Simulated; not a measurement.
**Rh: a stacking-fault curve**

The task, for Rh: slide the crystal rigidly across a (1 1 1) plane.

Program: an electronic-structure code. Level of theory: DFT PBEsol, scalar-relativistic, plane waves, PAW. These are calculated values, not measurements.

### 1 The system as given

The structure is cubic, space group Fm-3m (No. 225). The conventional cell has a = 3.803 Å, b = 3.803 Å, c = 3.803 Å, α = 90.00°, β = 90.00°, γ = 90.00°. Rh (site symmetry m-3m) is surrounded by 12 Rh at 2.69 Å.

Coordinates:

```cif
data_structure
_symmetry_space_group_name_H-M 'P 1'
_symmetry_Int_Tables_number 1
_cell_length_a 2.6892
_cell_length_b 2.6892
_cell_length_c 13.1743
_cell_angle_alpha 90.000
_cell_angle_beta 90.000
_cell_angle_gamma 60.000
_cell_volume 82.51
loop_
_atom_site_label
_atom_site_type_symbol
_atom_site_fract_x
_atom_site_fract_y
_atom_site_fract_z
_atom_site_occupancy
Rh1 Rh 0.66667 0.66667 0.16667 1
Rh2 Rh 0.00000 0.00000 0.00000 1
Rh3 Rh 0.33333 0.33333 0.33333 1
Rh4 Rh 0.66667 0.66667 0.66667 1
Rh5 Rh 0.00000 0.00000 0.50000 1
Rh6 Rh 0.33333 0.33333 0.83333 1
```

The cell is taken as given, not relaxed at this level.

### 2 The reference cell

The cell is repeated 6 times, 6 atoms in all. Reference values: F = -38032.4951 eV; pressure -5.09 GPa; largest force 0.000 eV/Å; gap on the mesh none (metal). It was computed beforehand with the settings of the runs below.

### 3 Next: a stacking-fault curve

The cut lies on the cell's a–b face, a (1 1 1) plane of area 6.26 Å², between layers 2.20 Å apart (Rh below, Rh above); the cell is 13.2 Å thick. Vector c is tilted by f times 1·a + 0·b (length 2.689 Å) with the atoms' Cartesian places fixed: one unrelaxed fault per cell.

### 4 At f = 0.200

Input file input.yaml:

```yaml
crystal:
  lattice:
    - [1.90155, -1.90155, 0.0]
    - [1.90155, 0.0, -1.90155]
    - [7.98651, 7.22589, 7.6062]
  atoms:
    - { symbol: Rh, position: [0.6500033333, 0.6666666667, 0.0833166667] }
    - { symbol: Rh, position: [-0.18333, 0.0, 0.91665] }
    - { symbol: Rh, position: [0.2833366667, 0.3333333333, 0.2499833333] }
    - { symbol: Rh, position: [0.5500033333, 0.6666666667, 0.5833166667] }
    - { symbol: Rh, position: [-0.08333, 0.0, 0.41665] }
    - { symbol: Rh, position: [0.1833366667, 0.3333333333, 0.7499833333] }
basis:
  ecutwfc: 420
kpoints:
  mp_grid: { grid: [20, 20, 4] }
hamiltonian:
  xc: pbesol
scf:
  occupations: { method: gaussian, width: 0.15 }
output:
  forces: true
  stress: true
  eigenvalues: true
```

On the command line:

```bash
> dft run input.yaml --threads 2 --pin off --max-ram 5120MiB --backend cpu --events-out ev --progress --plain --runs-dir out
```

Standard output (excerpt; [...] marks lines left out):

```text
Warning: RAYON_NUM_THREADS=2 ignored (pool sized by the plan → 2); use --threads N
[...]
Pseudopotentials: kind: paw
Pseudopotential: Rh, paw, valence charge 17, recommended cutoff 420 eV (normal), Rh.paw
Functional definition: PBEsol
[...]
Crystal: 6 atoms, lattice volume = 82.510 Å³
Basis set: ecut = 420 eV, 1639 PW (Γ), exchange–correlation on 36×36×180 points (8 copies of the dense FFT grid, shifted against one another)
Bands: 62, of which v1, the nominal top of the filled ones, is band 51 counted from 1 (50 counted from 0)
Symmetry: 2 space group operations
Space group: P-1 (ITA 2), of the structure as read, at distance tolerance 4.4e-5 Å
k-points: 804 of 1600
[...]
SCF iter   1: F=—  HF=-38032.284314 eV  |F-HF|=—  |Δ(HF+E_count)|=         —  Δρ=1.50e-2  dr2=1.26e0  ethr=1.77e-3  ⟨swp⟩=5.6  Hψ=164176  notcnv=0  defer=208
[...]
SCF iter   7: F=-38032.252666 eV  HF=-38032.252666 eV  |F-HF|=4.23e-8  |Δ(HF+E_count)|=   5.02e-8  Δρ=7.56e-6  dr2=5.95e-8  ethr=9.80e-11  ⟨swp⟩=8.2  Hψ=175122  notcnv=0
[...]
SCF converged after 7 iterations
Free energy (F): -38032.252666 eV
[...]
E sigma→0 (E₀):  -38032.209181 eV
Entropy (-TS):   -0.086970 eV (-14.495 meV/atom)
Fermi energy:    22.232791 eV
[...]
--- Forces (eV/Å), atoms counted from 1 ---
  atom   1  Rh    -0.11470483     0.74359792     0.82383762
  atom   2  Rh     0.11470483    -0.74359792    -0.82383762
  atom   3  Rh    -0.05766780     0.04791410    -0.00615775
  atom   4  Rh     0.04003601    -0.03131717     0.00000693
  atom   5  Rh    -0.04003601     0.03131717    -0.00000693
  atom   6  Rh     0.05766780    -0.04791410     0.00615775
[...]
--- Stress (GPa, compression-positive) ---
       -7.368664      -0.104648      -0.667509
       -0.104649      -1.665901       3.757304
       -0.667509       3.757302      -2.146491
  P = ⅓ Tr σ = -3.7270 GPa (-37.270 kbar)
--- Band table (eV; the first three rows and the last of 804) ---
[...]
```

Wall time 84 s (2 threads of Intel Xeon Platinum 8175M at 2.50GHz (Skylake/Cascade Lake), shared host); peak memory 2.5 GiB.

### 5 Point f = 0.400

Input file input.yaml:

```yaml
crystal:
  lattice:
    - [1.90155, -1.90155, 0.0]
    - [1.90155, 0.0, -1.90155]
    - [8.36682, 6.84558, 7.6062]
  atoms:
    - { symbol: Rh, position: [0.63334, 0.6666666667, 0.0833166667] }
    - { symbol: Rh, position: [-0.36666, 0.0, 0.91665] }
    - { symbol: Rh, position: [0.23334, 0.3333333333, 0.2499833333] }
    - { symbol: Rh, position: [0.43334, 0.6666666667, 0.5833166667] }
    - { symbol: Rh, position: [-0.16666, 0.0, 0.41665] }
    - { symbol: Rh, position: [0.03334, 0.3333333333, 0.7499833333] }
basis:
  ecutwfc: 420
kpoints:
  mp_grid: { grid: [20, 20, 4] }
hamiltonian:
  xc: pbesol
scf:
  occupations: { method: gaussian, width: 0.15 }
output:
  forces: true
  stress: true
  eigenvalues: true
```

On the command line:

```bash
> dft run input.yaml --threads 2 --pin off --max-ram 5120MiB --backend cpu --events-out ev --progress --plain --runs-dir out
```

Standard output (excerpt; [...] marks lines left out):

```text
[...]
SCF converged after 8 iterations
Free energy (F): -38031.955399 eV
[...]
E sigma→0 (E₀):  -38031.911030 eV
Entropy (-TS):   -0.088737 eV (-14.789 meV/atom)
Fermi energy:    22.236070 eV
[...]
--- Forces (eV/Å), atoms counted from 1 ---
  atom   1  Rh     0.64490755     0.94595078     1.78682004
  atom   2  Rh    -0.64490755    -0.94595078    -1.78682004
  atom   3  Rh    -0.04502305     0.02966760    -0.00861837
  atom   4  Rh     0.04032526     0.00201125    -0.06128458
  atom   5  Rh    -0.04032526    -0.00201125     0.06128458
  atom   6  Rh     0.04502305    -0.02966760     0.00861837
[...]
--- Stress (GPa, compression-positive) ---
       -5.356858       0.638414       2.327321
        0.638414      -2.600264       4.241997
        2.327325       4.242000       2.408622
  P = ⅓ Tr σ = -1.8495 GPa (-18.495 kbar)
--- Band table (eV; the first three rows and the last of 804) ---
[...]
```

It took 91 s on 2 threads of Intel Xeon Platinum 8175M at 2.50GHz (Skylake/Cascade Lake), shared host; peak memory 2.5 GiB.

### 6 At f = 0.100

Input file input.yaml:

```yaml
crystal:
  lattice:
    - [1.90155, -1.90155, 0.0]
    - [1.90155, 0.0, -1.90155]
    - [7.796355, 7.416045, 7.6062]
  atoms:
    - { symbol: Rh, position: [0.658335, 0.6666666667, 0.0833166667] }
    - { symbol: Rh, position: [-0.091665, 0.0, 0.91665] }
    - { symbol: Rh, position: [0.308335, 0.3333333333, 0.2499833333] }
    - { symbol: Rh, position: [0.608335, 0.6666666667, 0.5833166667] }
    - { symbol: Rh, position: [-0.041665, 0.0, 0.41665] }
    - { symbol: Rh, position: [0.258335, 0.3333333333, 0.7499833333] }
basis:
  ecutwfc: 420
kpoints:
  mp_grid: { grid: [20, 20, 4] }
hamiltonian:
  xc: pbesol
scf:
  occupations: { method: gaussian, width: 0.15 }
output:
  forces: true
  stress: true
  eigenvalues: true
```

On the command line:

```bash
> dft run input.yaml --threads 2 --pin off --max-ram 5120MiB --backend cpu --events-out ev --progress --plain --runs-dir out
```

Standard output (excerpt; [...] marks lines left out):

```text
[...]
SCF converged after 7 iterations
Free energy (F): -38032.424251 eV
[...]
E sigma→0 (E₀):  -38032.381829 eV
Entropy (-TS):   -0.084844 eV (-14.141 meV/atom)
Fermi energy:    22.233693 eV
[...]
--- Forces (eV/Å), atoms counted from 1 ---
  atom   1  Rh    -0.21886362     0.39950671     0.23876659
  atom   2  Rh     0.21886362    -0.39950671    -0.23876659
  atom   3  Rh    -0.03299668     0.02782780    -0.00406384
  atom   4  Rh     0.02469638    -0.02130141     0.00121723
  atom   5  Rh    -0.02469638     0.02130141    -0.00121723
  atom   6  Rh     0.03299668    -0.02782780     0.00406384
[...]
--- Stress (GPa, compression-positive) ---
       -6.817907      -0.025486      -1.040045
       -0.025486      -3.008675       1.974393
       -1.040045       1.974392      -4.273733
  P = ⅓ Tr σ = -4.7001 GPa (-47.001 kbar)
--- Band table (eV; the first three rows and the last of 804) ---
[...]
```

Run time: 82 s. Hardware: 2 threads of Intel Xeon Platinum 8175M at 2.50GHz (Skylake/Cascade Lake), shared host; peak memory 2.5 GiB.

### 7 Point f = 0.300

Input file input.yaml:

```yaml
crystal:
  lattice:
    - [1.90155, -1.90155, 0.0]
    - [1.90155, 0.0, -1.90155]
    - [8.176665, 7.035735, 7.6062]
  atoms:
    - { symbol: Rh, position: [0.6416716667, 0.6666666667, 0.0833166667] }
    - { symbol: Rh, position: [-0.274995, 0.0, 0.91665] }
    - { symbol: Rh, position: [0.2583383333, 0.3333333333, 0.2499833333] }
    - { symbol: Rh, position: [0.4916716667, 0.6666666667, 0.5833166667] }
    - { symbol: Rh, position: [-0.124995, 0.0, 0.41665] }
    - { symbol: Rh, position: [0.1083383333, 0.3333333333, 0.7499833333] }
basis:
  ecutwfc: 420
kpoints:
  mp_grid: { grid: [20, 20, 4] }
hamiltonian:
  xc: pbesol
scf:
  occupations: { method: gaussian, width: 0.15 }
output:
  forces: true
  stress: true
  eigenvalues: true
```

On the command line:

```bash
> dft run input.yaml --threads 2 --pin off --max-ram 5120MiB --backend cpu --events-out ev --progress --plain --runs-dir out
```

Standard output (excerpt; [...] marks lines left out):

```text
Warning: RAYON_NUM_THREADS=2 ignored (pool sized by the plan → 2); use --threads N
[...]
Pseudopotentials: kind: paw
Pseudopotential: Rh, paw, valence charge 17, recommended cutoff 420 eV (normal), Rh.paw
Functional definition: PBEsol
[...]
Crystal: 6 atoms, lattice volume = 82.510 Å³
Basis set: ecut = 420 eV, 1643 PW (Γ), exchange–correlation on 36×36×180 points (8 copies of the dense FFT grid, shifted against one another)
Bands: 62, of which v1, the nominal top of the filled ones, is band 51 counted from 1 (50 counted from 0)
Symmetry: 2 space group operations
Space group: P-1 (ITA 2), of the structure as read, at distance tolerance 4.4e-5 Å
k-points: 804 of 1600
[...]
SCF iter   1: F=—  HF=-38032.129392 eV  |F-HF|=—  |Δ(HF+E_count)|=         —  Δρ=2.09e-2  dr2=3.35e0  ethr=1.77e-3  ⟨swp⟩=5.6  Hψ=165161  notcnv=0  defer=191
[...]
SCF iter   8: F=-38032.072196 eV  HF=-38032.072196 eV  |F-HF|=4.23e-9  |Δ(HF+E_count)|=   1.61e-8  Δρ=3.61e-6  dr2=6.85e-9  ethr=9.80e-11  ⟨swp⟩=8.3  Hψ=167612  notcnv=0
[...]
SCF converged after 8 iterations
Free energy (F): -38032.072196 eV
[...]
E sigma→0 (E₀):  -38032.027753 eV
Entropy (-TS):   -0.088886 eV (-14.814 meV/atom)
Fermi energy:    22.234255 eV
[...]
--- Forces (eV/Å), atoms counted from 1 ---
  atom   1  Rh     0.25179069     0.91167375     1.42782364
  atom   2  Rh    -0.25179069    -0.91167375    -1.42782364
  atom   3  Rh    -0.06571010     0.05311015    -0.00892321
  atom   4  Rh     0.04401217    -0.02570900    -0.02355189
  atom   5  Rh    -0.04401217     0.02570900     0.02355189
  atom   6  Rh     0.06571010    -0.05311015     0.00892321
[...]
--- Stress (GPa, compression-positive) ---
       -6.721834       0.140551       0.761489
        0.140553      -1.600513       4.523407
        0.761493       4.523411       0.433223
  P = ⅓ Tr σ = -2.6297 GPa (-26.297 kbar)
--- Band table (eV; the first three rows and the last of 804) ---
[...]
```

Wall time 88 s (2 threads of Intel Xeon Platinum 8175M at 2.50GHz (Skylake/Cascade Lake), shared host); peak memory 2.5 GiB.

### 8 Point f = 0.500

Input file input.yaml:

```yaml
crystal:
  lattice:
    - [1.90155, -1.90155, 0.0]
    - [1.90155, 0.0, -1.90155]
    - [8.556975, 6.655425, 7.6062]
  atoms:
    - { symbol: Rh, position: [0.6250083333, 0.6666666667, 0.0833166667] }
    - { symbol: Rh, position: [-0.458325, 0.0, 0.91665] }
    - { symbol: Rh, position: [0.2083416667, 0.3333333333, 0.2499833333] }
    - { symbol: Rh, position: [0.3750083333, 0.6666666667, 0.5833166667] }
    - { symbol: Rh, position: [-0.208325, 0.0, 0.41665] }
    - { symbol: Rh, position: [-0.0416583333, 0.3333333333, 0.7499833333] }
basis:
  ecutwfc: 420
kpoints:
  mp_grid: { grid: [20, 20, 4] }
hamiltonian:
  xc: pbesol
scf:
  occupations: { method: gaussian, width: 0.15 }
output:
  forces: true
  stress: true
  eigenvalues: true
```

On the command line:

```bash
> dft run input.yaml --threads 2 --pin off --max-ram 5120MiB --backend cpu --events-out ev --progress --plain --runs-dir out
```

Standard output (excerpt; [...] marks lines left out):

```text
Warning: crystal.symmetry: narrowed to the stabiliser of the k-point mesh — unitary ops 4 → 2; excluded 2 operations that carry a point of the 20×20×4 mesh (shift [0, 0, 0]) off the mesh (the run samples exactly the mesh kpoints.mp_grid names, as under crystal.symmetry.detect: false, and [...]
Warning: RAYON_NUM_THREADS=2 ignored (pool sized by the plan → 2); use --threads N
[...]
Pseudopotentials: kind: paw
Pseudopotential: Rh, paw, valence charge 17, recommended cutoff 420 eV (normal), Rh.paw
Functional definition: PBEsol
[...]
Crystal: 6 atoms, lattice volume = 82.510 Å³
Basis set: ecut = 420 eV, 1639 PW (Γ), exchange–correlation on 36×36×180 points (8 copies of the dense FFT grid, shifted against one another)
Bands: 62, of which v1, the nominal top of the filled ones, is band 51 counted from 1 (50 counted from 0)
Symmetry: 2 space group operations
k-points: 804 of 1600
[...]
SCF iter   1: F=—  HF=-38032.004751 eV  |F-HF|=—  |Δ(HF+E_count)|=         —  Δρ=2.61e-2  dr2=5.72e0  ethr=1.77e-3  ⟨swp⟩=5.6  Hψ=165505  notcnv=0  defer=180
[...]
SCF iter   8: F=-38031.917931 eV  HF=-38031.917931 eV  |F-HF|=8.95e-9  |Δ(HF+E_count)|=   3.07e-8  Δρ=5.07e-6  dr2=1.37e-8  ethr=9.80e-11  ⟨swp⟩=8.5  Hψ=175146  notcnv=0
[...]
SCF converged after 8 iterations
Free energy (F): -38031.917931 eV
[...]
E sigma→0 (E₀):  -38031.873402 eV
Entropy (-TS):   -0.089058 eV (-14.843 meV/atom)
Fermi energy:    22.236552 eV
[...]
--- Forces (eV/Å), atoms counted from 1 ---
  atom   1  Rh     0.87303573     0.87283102     1.89126849
  atom   2  Rh    -0.87303573    -0.87283102    -1.89126849
  atom   3  Rh    -0.00626213    -0.00624585    -0.00350607
  atom   4  Rh     0.02838101     0.02831066    -0.07704605
  atom   5  Rh    -0.02838101    -0.02831066     0.07704605
  atom   6  Rh     0.00626213     0.00624585     0.00350607
[...]
--- Stress (GPa, compression-positive) ---
       -3.924307       0.874235       3.484720
        0.874235      -3.919870       3.482721
        3.484723       3.482724       3.116050
  P = ⅓ Tr σ = -1.5760 GPa (-15.760 kbar)
--- Band table (eV; the first three rows and the last of 804) ---
[...]
```

Wall time 93 s (2 threads of Intel Xeon Platinum 8175M at 2.50GHz (Skylake/Cascade Lake), shared host); peak memory 2.5 GiB.

### 9 Results of the scan

Collected from the runs (energy zero: the undisturbed cell):

| f | γ (mJ/m²) | shear traction (GPa) |
| --- | --- | --- |
| 0.000 | 0 | 0.0 |
| 0.100 | 181 | 12.8 |
| 0.200 | 620 | 18.2 |
| 0.300 | 1082 | 14.9 |
| 0.400 | 1381 | 7.2 |
| 0.500 | 1477 | 0.0 |

Not run, since symmetry makes them alike: 0.600 repeats 0.400, 0.800 repeats 0.200, 0.700 repeats 0.300, 0.900 repeats 0.100. Energy, pressure and gap are the same there.

### 10 What came out

| quantity | value |
| --- | --- |
| highest fault energy sampled | 1477 mJ/m² at f = 0.500 |
| largest shear traction sampled | 18.2 GPa |

What this shows: Nothing is relaxed, so these energies are upper bounds; letting the layers move apart would lower them.
